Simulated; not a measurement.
**RbFeF3: energies, forces and stress near the listed structure**

Aim: see how energy, forces, stress and gap of RbFeF3 answer to swapped elements, distortions that keep the symmetry. Nothing is relaxed unless a step says so.

Computed with an electronic-structure code (DFT PBE, scalar-relativistic, plane waves, PAW, unless a step's input says otherwise).

2 further runs of the same task are left out: 1 that didn't finish, 1 set aside as unsound or not needed.

## Step 1: The structure to begin with

It takes space group Pm-3m (No. 221, cubic). The conventional cell has a = 4.221 Å, b = 4.221 Å, c = 4.221 Å, α = 90.00°, β = 90.00°, γ = 90.00°. Rb (site symmetry m-3m) has 12 F at 2.98 Å as nearest neighbours. Fe (site symmetry m-3m) is surrounded by 6 F at 2.11 Å. F (site symmetry 4/mmm) is surrounded by 2 Fe at 2.11 Å and 4 Rb at 2.98 Å.

Coordinates:

```xyz
5
Lattice="4.2207 0.0000 0.0000 0.0000 4.2207 0.0000 0.0000 0.0000 4.2207" Properties=species:S:1:pos:R:3 pbc="T T T"
Rb    0.0000    0.0000    0.0000
Fe    2.1103    2.1103    2.1103
F     0.0000    2.1103    2.1103
F     2.1103    0.0000    2.1103
F     2.1103    2.1103    0.0000
```

The structure comes from the Materials Project (structure only).

## Step 2: A change within the space group

The change: strain xx, yy, zz, yz, xz, xy = -2.8, -2.8, -2.8, +0.0, +0.0, +0.0 %.

Contents of input.yaml:

```yaml
crystal:
  lattice:
    - [4.104203818, 0.0, 0.0]
    - [0.0, 4.104203818, 0.0]
    - [0.0, 0.0, 4.104203818]
  atoms:
    - { symbol: Rb, position: [0.0, 0.0, 0.0] }
    - { symbol: Fe, position: [0.5, 0.5, 0.5], spin: 3.79 }
    - { symbol: F, position: [0.0, 0.5, 0.5] }
    - { symbol: F, position: [0.5, 0.0, 0.5] }
    - { symbol: F, position: [0.5, 0.5, 0.0] }
basis:
  ecutwfc: 420
kpoints:
  mp_grid: { grid: [8, 8, 8] }
hamiltonian:
  xc: pbe
scf:
  occupations: { method: gaussian, width: 0.1 }
output:
  forces: true
  stress: true
  eigenvalues: true
  populations: true
magnetization:
  spin_polarized: true
```

Started as:

```bash
$ dft run input.yaml --threads 1 --pin off --max-ram 2560MiB --backend cpu --events-out ev --progress --plain --runs-dir out
```

Log, shortened:

```text
Warning: RAYON_NUM_THREADS=1 ignored (pool sized by the plan → 1); use --threads N
[...]
Pseudopotentials: kind: paw
Pseudopotential: Rb, paw, valence charge 9, recommended cutoff 420 eV (normal), Rb.paw
Pseudopotential: Fe, paw, valence charge 16, recommended cutoff 420 eV (normal), Fe.paw
Pseudopotential: F, paw, valence charge 7, recommended cutoff 420 eV (normal), F.paw
Functional definition: PBE
[...]
Crystal: 5 atoms, lattice volume = 69.133 Å³
Basis set: ecut = 420 eV, 1357 PW (Γ), exchange–correlation on 60×60×60 points (8 copies of the dense FFT grid, shifted against one another)
Bands: 30, of which v1, the nominal top of the filled ones, is band 23 counted from 1 (22 counted from 0)
Symmetry: 48 space group operations
Space group: Pm-3m (ITA 221), of the structure as read, at distance tolerance 4.1e-5 Å
Magnetic group: BNS 221.92 (UNI 1594), of the structure as read, at distance tolerance 4.1e-5 Å
k-points: 35 of 512
[...]
Starting moments: Σ|m| = 3.79 μB on 1 of 5 sites
[...]
SCF iter   1: F=—  HF=-10181.930672 eV  |F-HF|=—  |Δ(HF+E_count)|=         —  Δρ=1.82e-1 (↑1.13e-1 ↓1.82e-1)  dr2=4.97e1  dr2_m=1.18e0  M=2.883 μB ∫|m|=2.883 μB  β_m=0.30  ethr=3.10e-3  ⟨swp⟩=6.1  Hψ=9056  notcnv=0
[...]
spin=Collinear: Kerker preconditioning applied to the charge; magnetization (m = ρ↑ − ρ↓) channel mixes plain (no charge-response kernel on spin).
[...]
SCF converged after 2 iterations
Magnetization: 4.0000 μB (25.0000 up, 21.0000 down)
Absolute magnetization: 4.0187 μB (∫|ρ↑−ρ↓|, with the PAW one-centre terms)
Spin contamination: 0.0063 ħ² per cell (⟨S²⟩ above its minimum at these occupations)
Per-site moments (μB) at R_I (Å): [(-0.001205087152363266, 1.1971205198203017), (3.3994688759623757, 0.8464920374625001), (0.0900533350355778, 0.8464920374625001), (0.09005333503557768, 0.8464920374625001), (0.09005333503557707, 0.8464920374625001)]
Free energy (F): -10175.862065 eV
[...]
E sigma→0 (E₀):  -10175.852456 eV
Entropy (-TS):   -0.019217 eV (-3.843 meV/atom)
Fermi energy:    9.160627 eV
[...]
--- Forces (eV/Å), atoms counted from 1 ---
  atom   1  Rb     0.00000000    -0.00000000    -0.00000000
  atom   2  Fe    -0.00000000     0.00000000     0.00000000
  atom   3  F      0.00000000    -0.00000000     0.00000000
  atom   4  F      0.00000000     0.00000000     0.00000000
  atom   5  F      0.00000000     0.00000000    -0.00000000
[...]
--- Stress (GPa, compression-positive) ---
        6.737685       0.149016       0.149016
        0.149016       6.737685       0.149016
        0.149016       0.149016       6.737685
  P = ⅓ Tr σ = 6.7377 GPa (67.377 kbar)
--- Band table (eV; the first three rows and the last of 130) ---
[...]
--- Löwdin populations: 5 sites ---
  site symbol       q [e]    m [muB]
     0     Rb      8.1681     0.0012
     1     Fe     14.6974     3.6546
     2      F      7.6557     0.1130
     3      F      7.6557     0.1130
     4      F      7.6557     0.1130
  spilling = 0.003637 (of n_electrons = 46.000000)
```

It took 2.4 min on 1 thread of an x86-64 CPU, shared host; peak memory 0.89 GiB.

Site by site:

| atom | moment in the atom's sphere (μB) | Löwdin electrons |
| --- | --- | --- |
| Rb1 | 0.00 | 8.17 |
| Fe2 | 3.40 | 14.70 |
| F3 | 0.09 | 7.66 |
| F4 | 0.09 | 7.66 |
| F5 | 0.09 | 7.66 |

The Löwdin counts miss 0.17 of the 46 electrons, which the atomic orbitals do not span, so they are no charges.

## Step 3: A change within the space group

Against the listed cell: strain xx, yy, zz, yz, xz, xy = +1.6, +1.6, +1.6, +0.0, +0.0, +0.0 %.

Changes to input.yaml since step 2:

```diff
@@ -2,5 +2,5 @@
   lattice:
-    - [4.104203818, 0.0, 0.0]
-    - [0.0, 4.104203818, 0.0]
-    - [0.0, 0.0, 4.104203818]
+    - [4.2876352227, 0.0, 0.0]
+    - [0.0, 4.2876352227, 0.0]
+    - [0.0, 0.0, 4.2876352227]
   atoms:
```

Started as:

```bash
$ dft run input.yaml --threads 1 --pin off --max-ram 2560MiB --backend cpu --events-out ev --progress --plain --runs-dir out
```

Log, shortened:

```text
Warning: RAYON_NUM_THREADS=1 ignored (pool sized by the plan → 1); use --threads N
[...]
[... 5 set-up lines as earlier in the session ...]
[...]
Crystal: 5 atoms, lattice volume = 78.823 Å³
Basis set: ecut = 420 eV, 1551 PW (Γ), exchange–correlation on 60×60×60 points (8 copies of the dense FFT grid, shifted against one another)
Bands: 30, of which v1, the nominal top of the filled ones, is band 23 counted from 1 (22 counted from 0)
[... 1 set-up line as earlier in the session ...]
Space group: Pm-3m (ITA 221), of the structure as read, at distance tolerance 4.3e-5 Å
Magnetic group: BNS 221.92 (UNI 1594), of the structure as read, at distance tolerance 4.3e-5 Å
[...]
Free energy (F): -10175.951464 eV
[...]
E sigma→0 (E₀):  -10175.939924 eV
Entropy (-TS):   -0.023080 eV (-4.616 meV/atom)
Fermi energy:    7.202911 eV
[...]
--- Forces (eV/Å), atoms counted from 1 ---
  atom   1  Rb     0.00000000     0.00000000     0.00000000
  atom   2  Fe     0.00000000    -0.00000000     0.00000000
  atom   3  F      0.00000000     0.00000000     0.00000000
  atom   4  F      0.00000000    -0.00000000     0.00000000
  atom   5  F      0.00000000     0.00000000    -0.00000000
[...]
--- Stress (GPa, compression-positive) ---
       -2.693157       0.102567       0.102567
        0.102567      -2.693157       0.102567
        0.102567       0.102567      -2.693157
  P = ⅓ Tr σ = -2.6932 GPa (-26.932 kbar)
--- Band table (eV; the first three rows and the last of 130) ---
[...]
--- Löwdin populations: 5 sites ---
  site symbol       q [e]    m [muB]
     0     Rb      8.1722     0.0009
     1     Fe     14.6551     3.7056
     2      F      7.6685     0.0954
     3      F      7.6685     0.0954
     4      F      7.6685     0.0954
  spilling = 0.003632 (of n_electrons = 46.000000)
```

Run time: 7.1 min. Hardware: 1 thread of an x86-64 CPU, shared host; peak memory 1.7 GiB.

By site:

| atom | moment in the atom's sphere (μB) | Löwdin electrons |
| --- | --- | --- |
| Rb1 | 0.00 | 8.17 |
| Fe2 | 3.47 | 14.66 |
| F3 | 0.08 | 7.67 |
| F4 | 0.08 | 7.67 |
| F5 | 0.08 | 7.67 |

The Löwdin counts miss 0.17 of the 46 electrons, which the atomic orbitals do not span, so they are no charges.

## Step 4: Substitution of an element, cell strained: Fe → Zn, first probe

The change: Zn takes all sites of Fe, and lengths are scaled by 0.989 as a first guess of the size; strain xx, yy, zz, yz, xz, xy = +0.4, +0.4, +0.4, +0.0, +0.0, +0.0 %.

Contents of input.yaml:

```yaml
crystal:
  lattice:
    - [4.1892134574, 0.0, 0.0]
    - [0.0, 4.1892134574, 0.0]
    - [0.0, 0.0, 4.1892134574]
  atoms:
    - { symbol: Rb, position: [0.0, 0.0, 0.0] }
    - { symbol: Zn, position: [0.5, 0.5, 0.5] }
    - { symbol: F, position: [0.0, 0.5, 0.5] }
    - { symbol: F, position: [0.5, 0.0, 0.5] }
    - { symbol: F, position: [0.5, 0.5, 0.0] }
basis:
  ecutwfc: 420
kpoints:
  mp_grid: { grid: [4, 4, 4] }
hamiltonian:
  xc: pbe
scf:
  occupations: { method: gaussian, width: 0.1 }
output:
  forces: true
  stress: true
  eigenvalues: true
```

Started as:

```bash
$ dft run input.yaml --threads 1 --pin off --max-ram 2560MiB --backend cpu --events-out ev --progress --plain --runs-dir out
```

Log, shortened:

```text
[...]
SCF converged after 6 iterations
Free energy (F): -9015.747417 eV
[...]
E sigma→0 (E₀):  -9015.747417 eV
Fermi energy:    5.454655 eV
[...]
--- Forces (eV/Å), atoms counted from 1 ---
  atom   1  Rb    -0.00000000    -0.00000000    -0.00000000
  atom   2  Zn     0.00000000    -0.00000000     0.00000000
  atom   3  F      0.00000000     0.00000000    -0.00000000
  atom   4  F      0.00000000    -0.00000000    -0.00000000
  atom   5  F      0.00000000    -0.00000000    -0.00000000
[...]
--- Stress (GPa, compression-positive) ---
       -0.068221       0.000000       0.000000
       -0.000000      -0.068221       0.000000
       -0.000000       0.000000      -0.068221
  P = ⅓ Tr σ = -0.0682 GPa (-0.682 kbar)
--- Band table (eV; the first three rows and the last of 10) ---
  k-point 0: bands = ["-19.4513", "-17.0862", "-16.6687", "-16.6687", "-3.5634", "-3.5634", "-3.5634", "0.2811", "0.2811", "0.2811", "0.4050", "0.4050", "0.4050", "0.5337", "0.5337", "2.1723", "2.1723", "2.1723", "2.4427", "2.4427", "2.4427", "7.2982", "12.5433", "12.5433", "13.3980"]
[...]
```

It took 3.4 s on 1 thread of an x86-64 CPU, shared host; peak memory 0.33 GiB.

## Step 5: Substitution of an element, cell strained: Fe → Zn

Changes to input.yaml since step 4:

```diff
@@ -14,3 +14,3 @@
 kpoints:
-  mp_grid: { grid: [4, 4, 4] }
+  mp_grid: { grid: [6, 6, 6] }
 hamiltonian:
@@ -18,3 +18,3 @@
 scf:
-  occupations: { method: gaussian, width: 0.1 }
+  occupations: { method: gaussian, width: 0.02 }
 output:
@@ -23 +23,2 @@
   eigenvalues: true
+  populations: true
```

Started as:

```bash
$ dft run input.yaml --threads 1 --pin off --max-ram 2560MiB --backend cpu --events-out ev --progress --plain --runs-dir out
```

Log, shortened:

```text
Warning: RAYON_NUM_THREADS=1 ignored (pool sized by the plan → 1); use --threads N
[...]
[... 2 set-up lines as earlier in the session ...]
Pseudopotential: Zn, paw, valence charge 12, recommended cutoff 420 eV (normal), Zn.paw
[... 2 set-up lines as earlier in the session ...]
[...]
Crystal: 5 atoms, lattice volume = 73.519 Å³
Basis set: ecut = 420 eV, 1419 PW (Γ), exchange–correlation on 60×60×60 points (8 copies of the dense FFT grid, shifted against one another)
Bands: 26, of which v1, the nominal top of the filled ones, is band 21 counted from 1 (20 counted from 0)
[... 1 set-up line as earlier in the session ...]
Space group: Pm-3m (ITA 221), of the structure as read, at distance tolerance 4.2e-5 Å
k-points: 20 of 216
[...]
SCF converged after 7 iterations
Free energy (F): -9015.747203 eV
[...]
E sigma→0 (E₀):  -9015.747203 eV
Fermi energy:    5.451996 eV
[...]
--- Forces (eV/Å), atoms counted from 1 ---
  atom   1  Rb    -0.00000000    -0.00000000     0.00000000
  atom   2  Zn     0.00000000     0.00000000     0.00000000
  atom   3  F      0.00000000     0.00000000    -0.00000000
  atom   4  F      0.00000000    -0.00000000    -0.00000000
  atom   5  F     -0.00000000    -0.00000000    -0.00000000
[...]
--- Stress (GPa, compression-positive) ---
       -0.069660      -0.000000      -0.000000
        0.000000      -0.069660       0.000000
        0.000000       0.000000      -0.069660
  P = ⅓ Tr σ = -0.0697 GPa (-0.697 kbar)
--- Band table (eV; the first three rows and the last of 20) ---
[... band rows left out ...]
[...]
--- Löwdin populations: 5 sites ---
  site symbol       q [e]
     0     Rb      8.1826
     1     Zn     10.4527
     2      F      7.7230
     3      F      7.7230
     4      F      7.7230
  spilling = 0.004663 (of n_electrons = 42.000000)
```

Wall time 6.7 s (1 thread of an x86-64 CPU, shared host); peak memory 0.37 GiB.

Site by site:

| atom | Löwdin electrons |
| --- | --- |
| Rb1 | 8.18 |
| Zn2 | 10.45 |
| F3 | 7.72 |
| F4 | 7.72 |
| F5 | 7.72 |

The Löwdin counts miss 0.20 of the 42 electrons, which the atomic orbitals do not span, so they are no charges.

## Step 6: Changed: ecutwfc 36.7 Ry

Changes to input.yaml since step 5:

```diff
@@ -12,3 +12,3 @@
 basis:
-  ecutwfc: 420
+  ecutwfc: "36.7 Ry"
 kpoints:
@@ -21,4 +21,3 @@
   forces: true
+  eigenvalues: true
   stress: true
-  eigenvalues: true
-  populations: true
```

Started as:

```bash
$ dft run input.yaml --threads 1 --pin off --max-ram 2560MiB --backend cpu --events-out ev --progress --plain --runs-dir out
```

Log:

```text
Warning: RAYON_NUM_THREADS=1 ignored (pool sized by the plan → 1); use --threads N
Engine: dft, x86_64-unknown-linux-gnu
[... 5 set-up lines as earlier in the session ...]
  parameter kappa = 0.804
  parameter beta = 0.06672455060314922
  exchange = pbe_x(kappa = kappa, mu = beta*pi^2/3)
  correlation = pbe_c(beta = beta)
Crystal: 5 atoms, lattice volume = 73.519 Å³
Basis set: ecut = 499.3289376138798 eV, 1863 PW (Γ), exchange–correlation on 64×64×64 points (8 copies of the dense FFT grid, shifted against one another)
Bands: 26, of which v1, the nominal top of the filled ones, is band 21 counted from 1 (20 counted from 0)
[... 2 set-up lines as earlier in the session ...]
k-points: 20 of 216
Non-local potential: Rb, projectors of the file, l = 0: 3, l = 1: 2, l = 2: 2
Non-local potential: Zn, projectors of the file, l = 0: 2, l = 1: 2, l = 2: 3, l = 3: 1
Non-local potential: F, projectors of the file, l = 0: 2, l = 1: 2, l = 2: 1
PAW form: soft (Blöchl's): semilocal exchange-correlation on the pseudo side does not see the compensation charge
PAW one-centre angular grid: Rb, 110 points (default); XC on 64 Gauss nodes
PAW one-centre angular grid: Zn, 590 points (default); XC on 64 Gauss nodes
PAW one-centre angular grid: F, 110 points (default); XC on 64 Gauss nodes
Initial density: superposition of atomic densities (neutral atoms: chi_scale 0, normalization atom), corrected by the library's trained network
Initial wavefunctions: pseudopotential atomic-orbital guess
Functional: x = pbe(κ = 0.804, μ = 0.2195149727645171), c = pbe(β = 0.06672455060314922)
SCF iter   1: F=—  HF=-9015.764288 eV  |F-HF|=—  |Δ(HF+E_count)|=         —  Δρ=1.00e-3  dr2=1.57e-4  ethr=1.77e-3  ⟨swp⟩=6.9  Hψ=2639  notcnv=0
preconditioner: auto → Resta (q_TF=auto, 2.485 Å⁻¹)  ε∞=4.0  [insulator: Δε(μ)=3.685 eV  Ē_g=16.301 eV  σ=0.020 eV  W_gap=1.00  n_scr=18 (ndim 8)  ℏωp=28.1 eV  f_vac=0.044  D(μ)=0.00/eV (n_scr^D=0)  ε∞_Penn≈4.0]
SCF iter   2: F=—  HF=-9015.764768 eV  |F-HF|=—  |Δ(HF+E_count)|=   4.80e-4  Δρ=6.50e-4  dr2=1.50e-4  ethr=3.74e-7  ⟨swp⟩=2.8  Hψ=1256  notcnv=0  defer=10
SCF iter   3: F=—  HF=-9015.764806 eV  |F-HF|=—  |Δ(HF+E_count)|=   3.77e-5  Δρ=3.02e-4  dr2=1.70e-5  ethr=3.56e-7  ⟨swp⟩=2.0  Hψ=760  notcnv=0
automatic band count: iteration 3 solves 25 bands in place of 26: the levels show a gap, and the empty bands left out lie too high to hold charge; the band table lists the bands solved (type scf.n_extra_bands for more)
SCF iter   4: F=—  HF=-9015.764401 eV  |F-HF|=—  |Δ(HF+E_count)|=   4.05e-4  Δρ=8.86e-5  dr2=1.66e-6  ethr=4.05e-8  ⟨swp⟩=2.4  Hψ=850  notcnv=0
SCF iter   5: F=—  HF=-9015.764403 eV  |F-HF|=—  |Δ(HF+E_count)|=   2.65e-6  Δρ=2.28e-5  dr2=2.08e-7  ethr=3.96e-9  ⟨swp⟩=2.0  Hψ=870  notcnv=0
SCF iter   6: F=-9015.764403 eV  HF=-9015.764403 eV  |F-HF|=1.57e-8  |Δ(HF+E_count)|=   9.84e-9  Δρ=8.78e-6  dr2=5.21e-8  ethr=2.38e-10  ⟨swp⟩=5.5  Hψ=2201  notcnv=0
SCF 1 converged in 6 iterations: F = -9015.764403 eV  dr2 = 5.21e-8
SCF converged after 6 iterations
Free energy (F): -9015.764403 eV
Harris-Foulkes:  -9015.764403 eV  (|F-HF|=1.57e-8)
Internal energy: -9015.764403 eV  (E = F + TS)
E sigma→0 (E₀):  -9015.764403 eV
Fermi energy:    5.451609 eV
--- Per-component energies (eV) ---
  E_band       = -129.122974
  E_kinetic    = 942.539602
  E_local      = -4145.392186  (includes V_loc(G=0)·N_el)
  E_nonlocal   = 1018.841330
  E_hartree    = 1598.984465
  E_xc         = -505.968712
  E_vxc        = -494.279803  (∫ρ·V_xc dr)
  E_paw        = -5057.197024  (= ΣΔE_a)
  E_vpaw       = -648.798541  (= ΣTr[D̂ρ^β])
  E_aug_tail   = 0.003164  (compensation charges beyond the density's cutoff)
  E_ewald      = -2867.575042
  E_smearing   = -0.000000  (= −TS)
  E_closure    = -0.000000  (closes the sum)
  Σ components = -9015.764403   (vs F -9015.764403, Δ=0.00e0)
--- Forces (eV/Å), atoms counted from 1 ---
  atom   1  Rb    -0.00000000    -0.00000000    -0.00000000
  atom   2  Zn     0.00000000    -0.00000000     0.00000000
  atom   3  F      0.00000000     0.00000000     0.00000000
  atom   4  F      0.00000000    -0.00000000     0.00000000
  atom   5  F      0.00000000    -0.00000000    -0.00000000
  max |Σ_I F_I| component: 1.55e-28 eV/Å
--- Stress (GPa, compression-positive) ---
       -0.073842       0.000000       0.000000
        0.000000      -0.073842       0.000000
       -0.000000       0.000000      -0.073842
  P = ⅓ Tr σ = -0.0738 GPa (-0.738 kbar)
--- Band table (eV; the first three rows and the last of 20) ---
  k-point 0: bands = ["-19.4511", "-17.0851", "-16.6675", "-16.6675", "-3.5633", "-3.5633", "-3.5633", "0.2770", "0.2770", "0.2770", "0.4050", "0.4050", "0.4050", "0.5296", "0.5296", "2.1716", "2.1716", "2.1716", "2.4425", "2.4425", "2.4425", "7.2989", "12.5436", "12.5436", "13.3985"]
  k-point 1: bands = ["-19.4347", "-17.0730", "-16.6909", "-16.6662", "-3.5644", "-3.5357", "-3.5357", "-0.3429", "0.2075", "0.2075", "0.2777", "0.4261", "0.4261", "0.5298", "1.1697", "2.1227", "2.1794", "2.1794", "2.2809", "2.4262", "2.4262", "7.8223", "12.7715", "12.7801", "13.6657"]
  k-point 2: bands = ["-19.4013", "-17.0474", "-16.7398", "-16.6637", "-3.5654", "-3.4786", "-3.4786", "-0.9685", "0.1137", "0.1137", "0.2792", "0.4166", "0.4166", "0.5301", "1.5073", "2.0276", "2.0815", "2.1875", "2.1875", "2.4076", "2.4076", "9.0246", "12.6115", "13.2632", "14.9451"]
  k-point 19: bands = ["-19.3269", "-16.7896", "-16.7896", "-16.7896", "-3.8862", "-3.8862", "-3.8862", "-1.7072", "-1.0943", "-1.0943", "-0.0874", "-0.0874", "-0.0874", "2.2613", "2.2613", "2.2613", "2.6704", "2.6704", "2.6704", "3.6043", "3.6043", "12.0450", "12.0450", "12.0450", "13.0435"]
```

Run time: 5.9 s. Hardware: 1 thread of an x86-64 CPU, shared host; peak memory 0.38 GiB.

| run | ending | energy change | pressure (GPa) | gap (eV) | force (eV/Å) | cycles | time |
| --- | --- | --- | --- | --- | --- | --- | --- |
| step 5 | converged | 0 | -0.1 | 3.69 | 0.00 | 7 | 6.7 s |
| variant | converged | -3.4 meV/atom | -0.1 | 3.69 | 0.00 | 6 | 5.9 s |

Changing the cutoff moves the energy by -3.4 meV/atom. More plane waves (499.329 against 420 eV) lower the energy, so the reference carries about that much basis error.

## Step 7: Summary of results

| step | case | energy (meV/atom) | pressure (GPa) | largest force (eV/Å) | gap on the mesh (eV) |
| --- | --- | --- | --- | --- | --- |
| 2 | a change within the space group | +0.0 | 6.7 | 0.00 | 0.00 |
| 3 | a change within the space group | -17.5 | -2.7 | 0.00 | 0.00 |
| 5 | substitution of an element, cell strained: Fe → Zn | n/a | -0.1 | 0.00 | 3.69 |

Energies are counted from step 2, with the smearing taken to zero. Other atoms or functionals have another zero of energy (n/a). A gap of 0.00 means none on the mesh at this level.

**Reading.** The distorted cells of the listed formula and level show no gap on the mesh. With one magnetic atom in the cell only ferromagnetic order fits, and no U was applied, so an antiferromagnetic state was not tested. Without a U such compounds often come out metallic though many are antiferromagnetic insulators.

These are semilocal Kohn-Sham gaps, which aren't the measured quantity. Such gaps usually fall short of the measured ones.
